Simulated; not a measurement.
# BN: a point defect seen from the nuclei (S on an N site), part 2 of 4

Aim: the field gradients at and around a point defect: S on an N site in BN, cell charge +1. The cell is a supercell built from an entry of the Crystallography Open Database (COD) (the entry's cell lengths or inner coordinates differ somewhat from later room-temperature determinations). Planned: a single point, then a relaxation, then a check of symmetry with xc, then r2SCAN.

DFT, PBE, plane-wave PAW, default files, scalar-relativistic, as far as a step names no other.

### 3 Ions relaxed

The COD entry's cell or inner coordinates are ideal or old and differ from later refinements, so a difference from it is no clean test against experiment.

Edit input.yaml of step 2 so:

```diff
@@ -57 +57,8 @@
     contact_densities: true
+  write_density: true
+  write_potential: true
+  elf: true
+  volumetric_format: npy
+relax:
+  f_tol: 0.03
+  max_steps: 40
```

The run is started by

```console
$ dft run input.yaml --threads 1 --pin off --max-ram 3072MiB --backend cpu --events-out ev --progress --plain --runs-dir out
```

The program printed:

```text
Warning: output.stress: scf.convergence.dr2_threshold = 1e-7 eV (the SCF's general default) is looser than the 3.6e-9 eV advised for a printed stress (1e-10 eV for each atom of the cell: 36). What an SCF threshold leaves in a stress goes as its square root, and in the free energy as the threshold itself, and one threshold admits the most on a small cell: of the crystals measured, under no hybrid functional and no lock of the moments, on runs that ended without the residual-converged pass, on stresses that held no estimate of that error, the worst erred by over 100 MPa in a component at 1e-7 eV an atom and by under 5 at 1e-10. Every solve of this run answers to scf.convergence.dr2_threshold, and the tensor of one is reported: a single SCF on the reported geometry and on this run's grids (its basis.xc_grid and basis.ecutrho_ratio typed), with scf.convergence.dr2_threshold at 3.6e-9 eV or tighter, prints it and tightens no other solve. Else set scf.convergence.dr2_threshold to 3.6e-9 eV or tighter. The threshold is an SCF's pass mark: one that does not reach it within its budget of iterations ends unconverged, or closes short of it on a stop that the run arms, and scf.convergence.dr2_threshold's page says what that costs each kind of run
Warning: RAYON_NUM_THREADS=1 ignored (pool sized by the plan → 1); use --threads N
[... 10 set-up lines as earlier in the session ...]
Crystal: 36 atoms, lattice volume = 322.796 Å³
Basis set: ecut = 420 eV, 6335 PW (Γ), exchange–correlation on 108×108×90 points (8 copies of the dense FFT grid, shifted against one another)
Bands: 108, of which v1, the nominal top of the filled ones, is band 72 counted from 1 (71 counted from 0)
[... 2 set-up lines as earlier in the session ...]
k-points: 6 of 27 (time reversal used)
[... 10 set-up lines as earlier in the session ...]
SCF iter   1: F=—  HF=-10276.947503 eV  |F-HF|=—  |Δ(HF+E_count)|=         —  Δρ=1.02e-2  dr2=7.71e-1  ethr=1.77e-3  ⟨swp⟩=7.0  Hψ=3269  notcnv=0  defer=68
preconditioner: auto → Resta (q_TF=auto, 2.385 Å⁻¹)  ε∞=3.5  [insulator: Δε(μ)=3.384 eV  Ē_g=15.729 eV  σ=0.010 eV  W_gap=1.00  n_scr=70 (ndim 8)  ℏωp=24.8 eV  f_vac=0.020  D(μ)=0.00/eV (n_scr^D=0)  ε∞_Penn≈3.5]
SCF iter   2: F=—  HF=-10276.727250 eV  |F-HF|=—  |Δ(HF+E_count)|=   2.20e-1  Δρ=3.89e-3  dr2=1.60e-1  ethr=5.35e-4  ⟨swp⟩=3.2  Hψ=1070  notcnv=0  defer=175
SCF iter   3: F=—  HF=-10276.668201 eV  |F-HF|=—  |Δ(HF+E_count)|=   5.90e-2  Δρ=1.83e-3  dr2=4.32e-2  ethr=1.11e-4  ⟨swp⟩=3.0  Hψ=791  notcnv=0  defer=175
SCF iter   4: F=—  HF=-10276.648516 eV  |F-HF|=—  |Δ(HF+E_count)|=   1.97e-2  Δρ=7.10e-4  dr2=2.98e-3  ethr=3.00e-5  ⟨swp⟩=3.5  Hψ=1090  notcnv=0  defer=174
SCF iter   5: F=—  HF=-10276.647696 eV  |F-HF|=—  |Δ(HF+E_count)|=   8.20e-4  Δρ=3.93e-4  dr2=4.23e-4  ethr=2.07e-6  ⟨swp⟩=2.0  Hψ=940  notcnv=0  defer=174
SCF iter   6: F=—  HF=-10276.647670 eV  |F-HF|=—  |Δ(HF+E_count)|=   2.65e-5  Δρ=1.27e-4  dr2=4.36e-5  ethr=2.94e-7  ⟨swp⟩=2.0  Hψ=926  notcnv=0  defer=174
SCF iter   7: F=-10276.647673 eV  HF=-10276.647671 eV  |F-HF|=2.00e-6  |Δ(HF+E_count)|=   1.62e-6  Δρ=2.63e-5  dr2=1.75e-6  ethr=1.56e-8  ⟨swp⟩=10.8  Hψ=5047  notcnv=0
SCF 1 converged in 7 iterations: F = -10276.647673 eV  dr2 = 1.75e-6
relax step   1: F+E_penalty+E_count = -10276.64767313 eV  Δ(F+E_penalty+E_count) = +0.000e0 eV  max|allowed force component| = 1.996e1 eV/Å  Δτ_max = 0.0000 Å  (7 SCF iters, dr2 threshold 2.25e-5 eV, accepted)
Initial density: handed on by an earlier stage of this run
Initial wavefunctions: those handed on with the density
iter 1 solved again at ethr=4.64e-4 eV; its pass at ethr=3.10e-3 eV (dr2=6.67e-1 eV) is discarded
SCF iter   1: F=—  HF=-10281.399209 eV  |F-HF|=—  |Δ(HF+E_count)|=         —  Δρ=1.48e-2  dr2=6.89e-1  ethr=4.64e-4  ⟨swp⟩=1.0  Hψ=2727  notcnv=0  defer=120
preconditioner: auto → Resta (q_TF=auto, 2.385 Å⁻¹)  ε∞=3.5  [insulator: Δε(μ)=3.024 eV  Ē_g=15.679 eV  σ=0.010 eV  W_gap=1.00  n_scr=70 (ndim 8)  ℏωp=24.8 eV  f_vac=0.020  D(μ)=0.00/eV (n_scr^D=0)  ε∞_Penn≈3.5]
SCF iter   2: F=—  HF=-10281.218927 eV  |F-HF|=—  |Δ(HF+E_count)|=   1.80e-1  Δρ=6.25e-3  dr2=7.93e-2  ethr=4.64e-4  ⟨swp⟩=2.5  Hψ=886  notcnv=0  defer=120
SCF iter   3: F=—  HF=-10281.199164 eV  |F-HF|=—  |Δ(HF+E_count)|=   1.98e-2  Δρ=1.60e-3  dr2=5.22e-3  ethr=5.50e-5  ⟨swp⟩=3.2  Hψ=1210  notcnv=0  defer=175
SCF iter   4: F=—  HF=-10281.198312 eV  |F-HF|=—  |Δ(HF+E_count)|=   8.52e-4  Δρ=3.60e-4  dr2=4.80e-4  ethr=3.62e-6  ⟨swp⟩=2.0  Hψ=938  notcnv=0  defer=175
SCF iter   5: F=-10281.198357 eV  HF=-10281.198344 eV  |F-HF|=1.24e-5  |Δ(HF+E_count)|=   3.22e-5  Δρ=9.90e-5  dr2=4.47e-5  ethr=6.94e-8  ⟨swp⟩=9.3  Hψ=4665  notcnv=0
SCF 2 converged in 5 iterations: F = -10281.198357 eV  dr2 = 4.47e-5
relax step   2: F+E_penalty+E_count = -10281.19835666 eV  Δ(F+E_penalty+E_count) = -4.551e0 eV  max|allowed force component| = 9.010e0 eV/Å  Δτ_max = 0.1088 Å  (5 SCF iters, dr2 threshold 1.00e-4 eV, accepted)
iter 1 solved again at ethr=2.00e-4 eV; its pass at ethr=3.10e-3 eV (dr2=2.88e-1 eV) is discarded
SCF iter   1: F=—  HF=-10282.823314 eV  |F-HF|=—  |Δ(HF+E_count)|=         —  Δρ=1.19e-2  dr2=2.94e-1  ethr=2.00e-4  ⟨swp⟩=1.3  Hψ=2648  notcnv=0  defer=141
preconditioner: auto → Resta (q_TF=auto, 2.385 Å⁻¹)  ε∞=3.5  [insulator: Δε(μ)=3.351 eV  Ē_g=15.663 eV  σ=0.010 eV  W_gap=1.00  n_scr=70 (ndim 8)  ℏωp=24.8 eV  f_vac=0.019  D(μ)=0.00/eV (n_scr^D=0)  ε∞_Penn≈3.5]
SCF iter   2: F=—  HF=-10282.755304 eV  |F-HF|=—  |Δ(HF+E_count)|=   6.80e-2  Δρ=5.36e-3  dr2=4.65e-2  ethr=2.00e-4  ⟨swp⟩=2.0  Hψ=930  notcnv=0  defer=141
SCF iter   3: F=—  HF=-10282.746457 eV  |F-HF|=—  |Δ(HF+E_count)|=   8.85e-3  Δρ=1.50e-3  dr2=5.08e-3  ethr=3.23e-5  ⟨swp⟩=2.0  Hψ=908  notcnv=0  defer=165
SCF iter   4: F=—  HF=-10282.745885 eV  |F-HF|=—  |Δ(HF+E_count)|=   5.72e-4  Δρ=2.57e-4  dr2=3.03e-4  ethr=3.53e-6  ⟨swp⟩=2.0  Hψ=1011  notcnv=0  defer=173
SCF iter   5: F=—  HF=-10282.746000 eV  |F-HF|=—  |Δ(HF+E_count)|=   1.14e-4  Δρ=1.14e-4  dr2=4.91e-5  ethr=2.10e-7  ⟨swp⟩=2.0  Hψ=933  notcnv=0  defer=174
SCF iter   6: F=-10282.746010 eV  HF=-10282.746012 eV  |F-HF|=2.61e-6  |Δ(HF+E_count)|=   1.26e-5  Δρ=4.93e-5  dr2=6.95e-6  ethr=3.41e-8  ⟨swp⟩=10.5  Hψ=5003  notcnv=0
SCF 3 converged in 6 iterations: F = -10282.746010 eV  dr2 = 6.95e-6
relax step   3: F+E_penalty+E_count = -10282.74600959 eV  Δ(F+E_penalty+E_count) = -1.548e0 eV  max|allowed force component| = 1.036e0 eV/Å  Δτ_max = 0.1146 Å  (6 SCF iters, dr2 threshold 1.00e-4 eV, accepted)
SCF iter   1: F=—  HF=-10282.835331 eV  |F-HF|=—  |Δ(HF+E_count)|=         —  Δρ=3.81e-3  dr2=6.27e-2  ethr=1.43e-4  ⟨swp⟩=3.8  Hψ=1325  notcnv=0  defer=174
preconditioner: auto → Resta (q_TF=auto, 2.385 Å⁻¹)  ε∞=3.5  [insulator: Δε(μ)=3.320 eV  Ē_g=15.642 eV  σ=0.010 eV  W_gap=1.00  n_scr=70 (ndim 8)  ℏωp=24.8 eV  f_vac=0.019  D(μ)=0.00/eV (n_scr^D=0)  ε∞_Penn≈3.5]
SCF iter   2: F=—  HF=-10282.817335 eV  |F-HF|=—  |Δ(HF+E_count)|=   1.80e-2  Δρ=1.53e-3  dr2=7.07e-3  ethr=4.35e-5  ⟨swp⟩=2.0  Hψ=1054  notcnv=0  defer=174
SCF iter   3: F=—  HF=-10282.815374 eV  |F-HF|=—  |Δ(HF+E_count)|=   1.96e-3  Δρ=2.76e-4  dr2=1.56e-4  ethr=4.91e-6  ⟨swp⟩=2.2  Hψ=863  notcnv=0  defer=174
SCF iter   4: F=-10282.815360 eV  HF=-10282.815365 eV  |F-HF|=5.43e-6  |Δ(HF+E_count)|=   8.31e-6  Δρ=9.61e-5  dr2=2.55e-5  ethr=4.66e-8  ⟨swp⟩=9.0  Hψ=4449  notcnv=0
SCF 4 converged in 4 iterations: F = -10282.815360 eV  dr2 = 2.55e-5
relax step   4: F+E_penalty+E_count = -10282.81536001 eV  Δ(F+E_penalty+E_count) = -6.935e-2 eV  max|allowed force component| = 8.478e-2 eV/Å  Δτ_max = 0.0183 Å  (4 SCF iters, dr2 threshold 6.71e-5 eV, accepted)
SCF iter   1: F=—  HF=-10282.816073 eV  |F-HF|=—  |Δ(HF+E_count)|=         —  Δρ=2.55e-4  dr2=2.26e-4  ethr=2.89e-6  ⟨swp⟩=2.7  Hψ=1286  notcnv=0  defer=174
preconditioner: auto → Resta (q_TF=auto, 2.385 Å⁻¹)  ε∞=3.5  [insulator: Δε(μ)=3.291 eV  Ē_g=15.634 eV  σ=0.010 eV  W_gap=1.00  n_scr=70 (ndim 8)  ℏωp=24.8 eV  f_vac=0.019  D(μ)=0.00/eV (n_scr^D=0)  ε∞_Penn≈3.5]
SCF iter   2: F=—  HF=-10282.815991 eV  |F-HF|=—  |Δ(HF+E_count)|=   8.17e-5  Δρ=9.21e-5  dr2=2.19e-5  ethr=1.57e-7  ⟨swp⟩=2.0  Hψ=998  notcnv=0  defer=174
SCF iter   3: F=—  HF=-10282.815793 eV  |F-HF|=—  |Δ(HF+E_count)|=   1.99e-4  Δρ=2.94e-5  dr2=1.92e-6  ethr=1.52e-8  ⟨swp⟩=2.0  Hψ=812  notcnv=0  defer=174
SCF iter   4: F=—  HF=-10282.815793 eV  |F-HF|=—  |Δ(HF+E_count)|=   3.15e-7  Δρ=8.76e-6  dr2=3.06e-7  ethr=1.33e-9  ⟨swp⟩=2.0  Hψ=757  notcnv=0  defer=174
SCF iter   5: F=-10282.815793 eV  HF=-10282.815793 eV  |F-HF|=9.98e-9  |Δ(HF+E_count)|=   1.50e-7  Δρ=2.16e-6  dr2=1.73e-8  ethr=6.94e-11  ⟨swp⟩=8.3  Hψ=3527  notcnv=0
SCF 5 converged in 5 iterations: F = -10282.815793 eV  dr2 = 1.73e-8
relax step   5: F+E_penalty+E_count = -10282.81579323 eV  Δ(F+E_penalty+E_count) = -4.332e-4 eV  max|allowed force component| = 1.361e-3 eV/Å  Δτ_max = 0.0019 Å  (5 SCF iters, accepted)
NSCF: frozen V_eff on 6 k-points
the band table was solved once a step of the walk had ended and its energy, with any forces and stress, was formed, with the checks that follow a solve (3743 applications of the Hamiltonian). They found nothing against the state; the energy, forces and stress were not computed again (output.eigenvalues in the input reference)
SCF converged after 5 iterations
Free energy (F): -10282.815793 eV
Harris-Foulkes:  -10282.815793 eV  (|F-HF|=9.98e-9)
Internal energy: -10282.815793 eV  (E = F + TS)
E sigma→0 (E₀):  -10282.815793 eV
Fermi energy:    7.200423 eV
--- Per-component energies (eV) ---
[... 15 lines left out ...]
--- Forces (eV/Å), atoms counted from 1 ---
  atom   1  B      0.00000000     0.00000000     0.00000000
  atom   2  B     -0.00042329    -0.00005853     0.00000000
  atom   3  B     -0.00026233    -0.00033731     0.00000000
  atom   4  B      0.00016096     0.00039584     0.00000000
  atom   5  B      0.00042329    -0.00005853     0.00000000
  atom   6  B      0.00000000     0.00000000     0.00000000
[... 30 lines left out ...]
  max |Σ_I F_I| component: 6.07e-18 eV/Å
--- Stress (GPa, compression-positive) ---
       23.767119       0.000000       0.000000
        0.000000      23.767119       0.000000
        0.000000       0.000000       4.455492
  P = ⅓ Tr σ = 17.3299 GPa (173.299 kbar)
--- PAW observables at the nuclei: V_zz in 10²¹ V/m², potentials from the cell's mean, atoms counted from 1 ---
  atom   1  B  V_zz =    +2.848316   η = 0.0000   by run symmetry: allowed   C_q = +2.7955 MHz
            electrostatic potential = -323.274042 V   contact ρ = 486.879796 e/Å³
  atom   2  B  V_zz =    +2.854313   η = 0.0094   by run symmetry: allowed   C_q = +2.8014 MHz
            electrostatic potential = -323.293893 V   contact ρ = 486.880242 e/Å³
  atom   3  B  V_zz =    +2.854313   η = 0.0094   by run symmetry: allowed   C_q = +2.8014 MHz
            electrostatic potential = -323.293893 V   contact ρ = 486.880242 e/Å³
  atom   4  B  V_zz =    +2.854313   η = 0.0094   by run symmetry: allowed   C_q = +2.8014 MHz
            electrostatic potential = -323.293893 V   contact ρ = 486.880242 e/Å³
  atom   5  B  V_zz =    +2.854313   η = 0.0094   by run symmetry: allowed   C_q = +2.8014 MHz
            electrostatic potential = -323.293893 V   contact ρ = 486.880242 e/Å³
  atom   6  B  V_zz =    +2.860034   η = 0.0000   by run symmetry: allowed   C_q = +2.8070 MHz
            electrostatic potential = -323.297969 V   contact ρ = 486.879424 e/Å³
  atom   7  B  V_zz =    +2.854313   η = 0.0094   by run symmetry: allowed   C_q = +2.8014 MHz
            electrostatic potential = -323.293893 V   contact ρ = 486.880242 e/Å³
  atom   8  B  V_zz =    +2.859295   η = 0.0000   by run symmetry: allowed   C_q = +2.8063 MHz
            electrostatic potential = -323.302227 V   contact ρ = 486.880142 e/Å³
  atom   9  B  V_zz =    +2.854313   η = 0.0094   by run symmetry: allowed   C_q = +2.8014 MHz
            electrostatic potential = -323.293893 V   contact ρ = 486.880242 e/Å³
  atom  10  B  V_zz =    +2.567352   η = 0.7790   by run symmetry: allowed   C_q = +2.5198 MHz
            electrostatic potential = -322.521863 V   contact ρ = 487.314708 e/Å³
  atom  11  B  V_zz =    +2.567352   η = 0.7790   by run symmetry: allowed   C_q = +2.5198 MHz
            electrostatic potential = -322.521863 V   contact ρ = 487.314715 e/Å³
  atom  12  B  V_zz =    +2.907930   η = 0.0535   by run symmetry: allowed   C_q = +2.8540 MHz
            electrostatic potential = -322.696345 V   contact ρ = 487.070401 e/Å³
  atom  13  B  V_zz =    +2.907930   η = 0.0535   by run symmetry: allowed   C_q = +2.8540 MHz
            electrostatic potential = -322.696345 V   contact ρ = 487.070401 e/Å³
  atom  14  B  V_zz =    +2.830398   η = 0.1311   by run symmetry: allowed   C_q = +2.7779 MHz
            electrostatic potential = -322.146736 V   contact ρ = 486.845500 e/Å³
  atom  15  B  V_zz =    +2.907930   η = 0.0535   by run symmetry: allowed   C_q = +2.8540 MHz
            electrostatic potential = -322.696345 V   contact ρ = 487.070401 e/Å³
  atom  16  B  V_zz =    +2.567352   η = 0.7790   by run symmetry: allowed   C_q = +2.5198 MHz
            electrostatic potential = -322.521863 V   contact ρ = 487.314708 e/Å³
  atom  17  B  V_zz =    +2.830398   η = 0.1311   by run symmetry: allowed   C_q = +2.7779 MHz
            electrostatic potential = -322.146736 V   contact ρ = 486.845500 e/Å³
  atom  18  B  V_zz =    +2.830398   η = 0.1311   by run symmetry: allowed   C_q = +2.7779 MHz
            electrostatic potential = -322.146736 V   contact ρ = 486.845500 e/Å³
  atom  19  S  V_zz =    -4.257527   η = 0.0000   by run symmetry: allowed   C_q = +7.1445 MHz
            electrostatic potential = -1631.417637 V   contact ρ = 19759.354083 e/Å³
  atom  20  N  V_zz =    -1.269491   η = 0.9017   by run symmetry: allowed   C_q = -0.6274 MHz
            electrostatic potential = -512.197061 V   contact ρ = 1411.246566 e/Å³
  atom  21  N  V_zz =    -1.269491   η = 0.9017   by run symmetry: allowed   C_q = -0.6274 MHz
            electrostatic potential = -512.197061 V   contact ρ = 1411.246566 e/Å³
  atom  22  N  V_zz =    -1.269491   η = 0.9017   by run symmetry: allowed   C_q = -0.6274 MHz
            electrostatic potential = -512.197061 V   contact ρ = 1411.246566 e/Å³
  atom  23  N  V_zz =    -1.269491   η = 0.9017   by run symmetry: allowed   C_q = -0.6274 MHz
            electrostatic potential = -512.197061 V   contact ρ = 1411.246566 e/Å³
  atom  24  N  V_zz =    -0.738211   η = 0.0000   by run symmetry: allowed   C_q = -0.3649 MHz
            electrostatic potential = -512.262315 V   contact ρ = 1411.086655 e/Å³
  atom  25  N  V_zz =    -1.269491   η = 0.9017   by run symmetry: allowed   C_q = -0.6274 MHz
            electrostatic potential = -512.197061 V   contact ρ = 1411.246566 e/Å³
  atom  26  N  V_zz =    +0.140569   η = 0.0000   by run symmetry: allowed   C_q = +0.0695 MHz
            electrostatic potential = -512.338836 V   contact ρ = 1411.200824 e/Å³
  atom  27  N  V_zz =    -1.269491   η = 0.9017   by run symmetry: allowed   C_q = -0.6274 MHz
            electrostatic potential = -512.197061 V   contact ρ = 1411.246566 e/Å³
  atom  28  N  V_zz =    +0.089978   η = 0.2127   by run symmetry: allowed   C_q = +0.0445 MHz
            electrostatic potential = -513.047032 V   contact ρ = 1411.266107 e/Å³
  atom  29  N  V_zz =    +0.089978   η = 0.2127   by run symmetry: allowed   C_q = +0.0445 MHz
            electrostatic potential = -513.047032 V   contact ρ = 1411.266107 e/Å³
  atom  30  N  V_zz =    +0.050160   η = 0.0762   by run symmetry: allowed   C_q = +0.0248 MHz
            electrostatic potential = -513.080982 V   contact ρ = 1411.243981 e/Å³
  atom  31  N  V_zz =    +0.050160   η = 0.0762   by run symmetry: allowed   C_q = +0.0248 MHz
            electrostatic potential = -513.080982 V   contact ρ = 1411.243981 e/Å³
  atom  32  N  V_zz =    +0.066343   η = 0.2243   by run symmetry: allowed   C_q = +0.0328 MHz
            electrostatic potential = -513.078077 V   contact ρ = 1411.247963 e/Å³
  atom  33  N  V_zz =    +0.050160   η = 0.0762   by run symmetry: allowed   C_q = +0.0248 MHz
            electrostatic potential = -513.080982 V   contact ρ = 1411.243981 e/Å³
  atom  34  N  V_zz =    +0.089978   η = 0.2127   by run symmetry: allowed   C_q = +0.0445 MHz
            electrostatic potential = -513.047032 V   contact ρ = 1411.266107 e/Å³
  atom  35  N  V_zz =    +0.066343   η = 0.2243   by run symmetry: allowed   C_q = +0.0328 MHz
            electrostatic potential = -513.078077 V   contact ρ = 1411.247963 e/Å³
  atom  36  N  V_zz =    +0.066343   η = 0.2243   by run symmetry: allowed   C_q = +0.0328 MHz
            electrostatic potential = -513.078077 V   contact ρ = 1411.247963 e/Å³
--- Band table (eV; the first three rows and the last of 6) ---
[... 4 lines left out ...]
--- Relaxed structure (5 steps of the walk, 5 accepted, 0 SCFs on fresh bases) ---
  F+E_penalty+E_count = -10282.81579323 eV   max|allowed force component| = 1.361e-3 eV/Å
  atoms:
[... 36 lines left out ...]
--- Löwdin populations: 36 sites ---
  site symbol       q [e]
[... 36 lines left out ...]
  spilling = 0.007734 (of n_electrons = 144.000000)
```

Run time: 1.8 min. Hardware: 1 thread of Arm Neoverse V2, shared host; peak memory 0.73 GiB.

Step by step:

```tsv
step	energy change (eV)	largest force component (eV/Å)
1	0.0000	19.958
2	-4.5507	9.010
3	-6.0983	1.036
4	-6.1677	0.085
5	-6.1681	0.001
```

Largest displacement: 0.240 Å (atom 11 and its like, B); mean 0.031 Å.

At the end: gap on the mesh 3.29 eV, largest force 0.001 eV/Å, pressure 17.3 GPa.

Against step 2 (V_zz in 10²¹ V/m²; 10 of 14 rows, with the four largest changes of size):

```tsv
site	atoms	V_zz, PBE	V_zz, PBE relaxed	η, PBE	η, PBE relaxed
S	19	6.53	-4.26	0.00	0.00
B10	10, 11, 16	2.45	2.57	0.02	0.78
N20	20, 21, 22, …	0.92	-1.27	0.34	0.90
B14	14, 17, 18	2.85	2.83	0.05	0.13
B1	1	2.80	2.85	0.00	0.00
N28	28, 29, 34	0.17	0.090	0.77	0.21
B12	12, 13, 15	2.81	2.91	0.06	0.05
B2	2, 3, 4, …	2.86	2.85	0.02	0.01
N24	24	0.093	-0.74	0.00	0.00
N26	26	-0.40	0.14	0.00	0.00
```

The printed gradients, by site: 11 of 13, those nearest the defect, the farthest of each element and the two largest gradients.

```tsv
site	atoms	distance from the defect (Å)	V_zz (10²¹ V/m²)	η	C_Q (MHz)
S	19	0.00	-4.26	0.00	7.14 (³³S)
B10	10, 11, 16	1.68	2.57	0.78	2.52 (¹¹B)
N20	20, 21, 22, 23, …	2.55	-1.27	0.90	-0.627 (¹⁴N)
B14	14, 17, 18	2.90	2.83	0.13	2.78 (¹¹B)
B1	1	3.32	2.85	0.00	2.80 (¹¹B)
N28	28, 29, 34	3.62	0.090	0.21	0.044 (¹⁴N)
B12	12, 13, 15	3.82	2.91	0.05	2.85 (¹¹B)
B2	2, 3, 4, 5, …	4.15	2.85	0.01	2.80 (¹¹B)
N24	24	4.33	-0.74	0.00	-0.365 (¹⁴N)
N30	30, 31, 33	5.06	0.050	0.08	0.025 (¹⁴N)
B6	6, 8	5.45	2.86	0.00	2.81 (¹¹B)
```

Direction of the V_zz axis (Cartesian unit vector):

```tsv
site	atom	x	y	z
B1	1	0.00	0.00	1.00
B2	2	0.00	0.00	1.00
B6	6	0.00	0.00	1.00
B10	10	0.00	0.00	1.00
B12	12	0.00	0.00	1.00
B14	14	0.00	0.00	1.00
S	19	0.00	0.00	1.00
N24	24	0.00	0.00	1.00
N26	26	0.00	0.00	1.00
```

The sizes of the gradients above 0.15 moved by 4 % in the median, over a factor of two at the site that moves most (small gradients counted from 0.15; N24, 0.093 to -0.74), with a change of sign at S, N20, N24 and others.

Density in a lattice plane of the grid's cell (edges 7.49 and 7.49 Å, at 0.750 of the third edge), which holds B and S and N.

Ten even steps from '0' (0.14 e/Å³) to '9' (3.75 e/Å³):
```
013773100148731001476200
148983101599831025997310
479963124798521248995212
345431123443311245543112
111111111111111111111111
000232100001331000012210
002553100024631000145310
027983101269941002698310
279973113699831126997311
467642024676421247874212
222221122222200222222012
000122100001111100011110
001233100002331000023210
012332100025741001366300
121012100379941014897200
330133112699731248995212
332332124565421346653123
211221022212101211221022
000121110001221000111210
000243100013431000134200
```
Columns run along the first of these edges and rows up along the second, over one cell in 24 and 20 even steps from the bottom left corner. Atoms in the plane (fractional): B at (0.24, 0.09), B at (0.24, 0.48), B at (0.22, 0.78), B at (0.55, 0.11), B at (0.56, 0.45), B at (0.55, 0.78), B at (0.85, 0.09), B at (0.89, 0.45), B at (0.89, 0.78), S at (0.11, 0.22), N at (0.11, 0.56), N at (0.11, 0.88), N at (0.45, 0.22), N at (0.45, 0.56), N at (0.44, 0.89), N at (0.77, 0.22), N at (0.78, 0.56), N at (0.77, 0.88).

ELF in the same plane.

Values, 12 rows by 12 columns:
```
0.49 0.58 0.54 0.47 0.51 0.50 0.54 0.51 0.46 0.52 0.60 0.49
0.92 0.46 0.90 0.20 0.91 0.52 0.91 0.16 0.91 0.47 0.91 0.18
0.55 0.55 0.23 0.16 0.50 0.51 0.18 0.17 0.55 0.54 0.19 0.14
0.04 0.55 0.91 0.48 0.06 0.48 0.91 0.56 0.04 0.50 0.91 0.50
0.56 0.44 0.53 0.61 0.62 0.50 0.46 0.56 0.50 0.49 0.53 0.50
0.92 0.61 0.88 0.00 0.88 0.61 0.91 0.14 0.92 0.56 0.92 0.14
0.50 0.37 0.47 0.45 0.36 0.50 0.17 0.13 0.51 0.51 0.16 0.16
0.05 0.62 0.92 0.64 0.05 0.49 0.92 0.56 0.04 0.54 0.92 0.49
0.64 0.24 0.27 0.62 0.38 0.56 0.48 0.56 0.54 0.44 0.60 0.36
0.93 0.24 0.92 0.47 0.87 0.54 0.92 0.18 0.91 0.56 0.87 0.50
0.65 0.64 0.46 0.01 0.61 0.47 0.14 0.14 0.47 0.60 0.02 0.46
0.04 0.35 0.90 0.63 0.06 0.52 0.92 0.52 0.06 0.63 0.89 0.35
```
Columns run along the first of these edges and rows up along the second, over one cell in 12 and 12 even steps from the bottom left corner. Atoms in the plane (fractional): B at (0.24, 0.09), B at (0.24, 0.48), B at (0.22, 0.78), B at (0.55, 0.11), B at (0.56, 0.45), B at (0.55, 0.78), B at (0.85, 0.09), B at (0.89, 0.45), B at (0.89, 0.78), S at (0.11, 0.22), N at (0.11, 0.56), N at (0.11, 0.88), N at (0.45, 0.22), N at (0.45, 0.56), N at (0.44, 0.89), N at (0.77, 0.22), N at (0.78, 0.56), N at (0.77, 0.88).

Both are smooth fields of the valence electrons: close to the nuclei they are not physical.

Maxima of ELF outside the ion cores: 0.94 on the S–B line, 0.8 Å from S; 0.94 on the B–N line, 0.6 Å from B.

[end of part 2 of 4]
